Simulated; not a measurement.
# Bh³⁺ in [Rn] 5f14 6d4: an all-electron calculation

Wanted: eigenvalues, radial structure and energy terms of the bohrium ion Bh3+.

The numbers are computed with a radial shooting solver on a logarithmic mesh, Libxc functionals (scalar-relativistic Kohn-Sham, r2SCAN, spin-polarised, spherical densities, finite nucleus; open shells are filled with parallel spins first), except any that are marked as measured or tabulated.

### 1 Starting point

```
element            : bohrium (Z = 107)
charge             : +3
electrons          : 104
configuration      : [Rn] 5f14 6d4
nuclear rms radius : 5.9733 fm
```

The outer shells:

Bh³⁺
```
[Rn] core
5f [↑↓][↑↓][↑↓][↑↓][↑↓][↑↓][↑↓]
6d [↑ ][↑ ][↑ ][↑ ][  ]
```

In the logs a row gives level, spin channel, occupation and eigenvalue; Etot, Ekin, Encl (electron-nucleus), Eh (Hartree) and Exc are energies, all in hartree; err is the last residual, it the number of iterations.

### 2 The calculation

Input:

```text
Z 107
configuration [Rn] 5f14 6d4
relativity scalar-relativistic
functional r2scan,r2scan
spin polarised
nucleus finite rms 5.9733 fm
c 137.035999084
```

Log:

```text
1s      1   1.0000       -6249.80465811
2s      1   1.0000       -1246.64272516
2p      1   3.0000        -966.28485193
3s      1   1.0000        -331.03109107
3p      1   3.0000        -255.49110168
3d      1   5.0000        -204.89825374
4s      1   1.0000         -92.96760225
4p      1   3.0000         -68.41913954
4d      1   5.0000         -49.05270723
4f      1   7.0000         -30.41280187
5s      1   1.0000         -23.63036197
5p      1   3.0000         -15.64382130
5d      1   5.0000          -8.75253493
5f      1   7.0000          -2.41556054
6s      1   1.0000          -4.71340310
6p      1   3.0000          -2.73479803
6d      1   4.0000          -1.18510119
1s      2   1.0000       -6249.80533701
2s      2   1.0000       -1246.63638403
2p      2   3.0000        -966.27928496
3s      2   1.0000        -331.03074742
3p      2   3.0000        -255.49057992
3d      2   5.0000        -204.89503126
4s      2   1.0000         -92.96404744
4p      2   3.0000         -68.41683367
4d      2   5.0000         -49.04925283
4f      2   7.0000         -30.40915657
5s      2   1.0000         -23.61832516
5p      2   3.0000         -15.63458350
5d      2   5.0000          -8.74555046
5f      2   7.0000          -2.39522983
6s      2   1.0000          -4.67364203
6p      2   3.0000          -2.63810702
6d      2   0.0000          -1.03203981
Etot -41483.15831165723
Ekin 52913.15869709286
Encl -108666.2032924238
Eh 14894.159680131386
Exc -624.2733964576792
err 5.908288741411643e-06
it 11
```

### 3 Radial structure

From the orbitals of this run (lengths in bohr):

| level | occupation | energy (eV) | <r> | outermost maximum (interpolated) | 90 % within | nodes |
| --- | --- | --- | --- | --- | --- | --- |
| 1s down | 1 | -170066 | 0.01069 | 0.00594 | 0.0202 | 0 |
| 1s up | 1 | -170066 | 0.01069 | 0.00594 | 0.0202 | 0 |
| 2s up | 1 | -33923 | 0.04482 | 0.0375 | 0.0707 | 1 |
| 2s down | 1 | -33923 | 0.04482 | 0.0375 | 0.0707 | 1 |
| 2p up | 3 | -26294 | 0.04411 | 0.0339 | 0.0725 | 0 |
| 2p down | 3 | -26294 | 0.04411 | 0.0339 | 0.0725 | 0 |
| 3s up | 1 | -9007.8 | 0.1164 | 0.108 | 0.172 | 2 |
| 3s down | 1 | -9007.8 | 0.1164 | 0.108 | 0.172 | 2 |
| 3p up | 3 | -6952.3 | 0.1246 | 0.115 | 0.187 | 1 |
| 3p down | 3 | -6952.3 | 0.1246 | 0.115 | 0.187 | 1 |
| 3d up | 5 | -5575.6 | 0.1146 | 0.0947 | 0.177 | 0 |
| 3d down | 5 | -5575.5 | 0.1146 | 0.0947 | 0.177 | 0 |
| 4s up | 1 | -2529.8 | 0.2488 | 0.239 | 0.355 | 3 |
| 4s down | 1 | -2529.7 | 0.2488 | 0.239 | 0.355 | 3 |
| 4p up | 3 | -1861.8 | 0.2754 | 0.263 | 0.397 | 2 |
| 4p down | 3 | -1861.7 | 0.2754 | 0.263 | 0.397 | 2 |
| 4d up | 5 | -1334.8 | 0.2845 | 0.266 | 0.419 | 1 |
| 4d down | 5 | -1334.7 | 0.2845 | 0.266 | 0.419 | 1 |
| 4f up | 7 | -827.57 | 0.2720 | 0.225 | 0.415 | 0 |
| 4f down | 7 | -827.48 | 0.2720 | 0.225 | 0.415 | 0 |
| 5s up | 1 | -643.01 | 0.4983 | 0.480 | 0.701 | 4 |
| 5s down | 1 | -642.69 | 0.4984 | 0.480 | 0.701 | 4 |
| 5p up | 3 | -425.69 | 0.5704 | 0.543 | 0.808 | 3 |
| 5p down | 3 | -425.44 | 0.5706 | 0.544 | 0.808 | 3 |
| 5d up | 5 | -238.17 | 0.6493 | 0.600 | 0.938 | 2 |
| 5d down | 5 | -237.98 | 0.6492 | 0.600 | 0.938 | 2 |
| 6s up | 1 | -128.26 | 1.060 | 0.979 | 1.50 | 5 |
| 6s down | 1 | -127.18 | 1.050 | 0.976 | 1.48 | 5 |
| 6p up | 3 | -74.418 | 1.329 | 1.19 | 1.91 | 4 |
| 6p down | 3 | -71.787 | 1.306 | 1.18 | 1.87 | 4 |
| 5f up | 7 | -65.731 | 0.8314 | 0.685 | 1.28 | 1 |
| 5f down | 7 | -65.178 | 0.8233 | 0.684 | 1.26 | 1 |
| 6d up | 4 | -32.248 | 1.879 | 1.60 | 2.77 | 3 |
| 6d down | 0 | -28.083 | 1.876 | 1.56 | 2.80 | 3 |

The radial density on a logarithmic grid:

| r (bohr) | 4πr²ρ (e/bohr) |
| --- | --- |
| 0.000470 | 21.87 |
| 0.000735 | 36.83 |
| 0.00116 | 59.99 |
| 0.00182 | 91.41 |
| 0.00286 | 128.5 |
| 0.00448 | 158.0 |
| 0.00707 | 162.6 |
| 0.0111 | 143.8 |
| 0.0175 | 151.6 |
| 0.0273 | 208.9 |
| 0.0431 | 203.2 |
| 0.0675 | 180.8 |
| 0.107 | 213.5 |
| 0.167 | 145.1 |
| 0.263 | 155.7 |
| 0.412 | 65.57 |
| 0.650 | 58.31 |
| 1.02 | 25.36 |
| 1.60 | 8.709 |
| 2.51 | 1.488 |
| 3.96 | 0.07522 |

Radial Coulomb (F) and exchange (G) integrals, eV:

| integral | shells | value |
| --- | --- | --- |
| F0 | 6d, 6d | 13.065 |
| F2 | 6d, 6d | 7.048 |
| F4 | 6d, 6d | 4.737 |
| F0 | 6d, 5f | 16.204 |
| F2 | 6d, 5f | 4.897 |
| F4 | 6d, 5f | 2.466 |
| G1 | 6d, 5f | 1.940 |
| G3 | 6d, 5f | 1.650 |
| G5 | 6d, 5f | 1.302 |
| F0 | 6d, 6p | 14.941 |

X-ray form factor f at sin θ/λ (1/Å): 0.05: 103.06, 0.15: 96.49, 0.25: 86.94, 0.4: 73.13, 0.6: 59.14, 1: 42.22, 1.5: 30.78.

### 4 Summary of results

```
                        quantity                   value
                    total energy     -41483.1583 hartree
exchange-correlation share of it                  1.50 %
                            −T/E                  1.2755
          highest occupied level       6d up, -32.248 eV
    most extended occupied level  6d up, <r> = 1.88 bohr
 radius at density 0.001 e/bohr³               3.60 bohr
    maxima of the radial density                       5
         ionisation energy, NIST     37.3 (semi-emp.) eV
```

What this shows: 6 principal shells are occupied and 5 maxima appear in the radial density; where shells overlap, one shows as a shoulder or not at all. Relativity lifts −T/E to 1.276. The top level binds by 32.248 eV, 86 % of the NIST ionisation energy of 37.3 eV; the potential of a semilocal functional falls off too fast, so its top eigenvalue is too shallow. Open shells are spherical and high-spin; term and fine-structure splittings are not resolved. Spin-orbit splitting is averaged out at the scalar-relativistic level.

Timing: the run behind this took 0.31 s of wall time on one thread (processor not recorded).
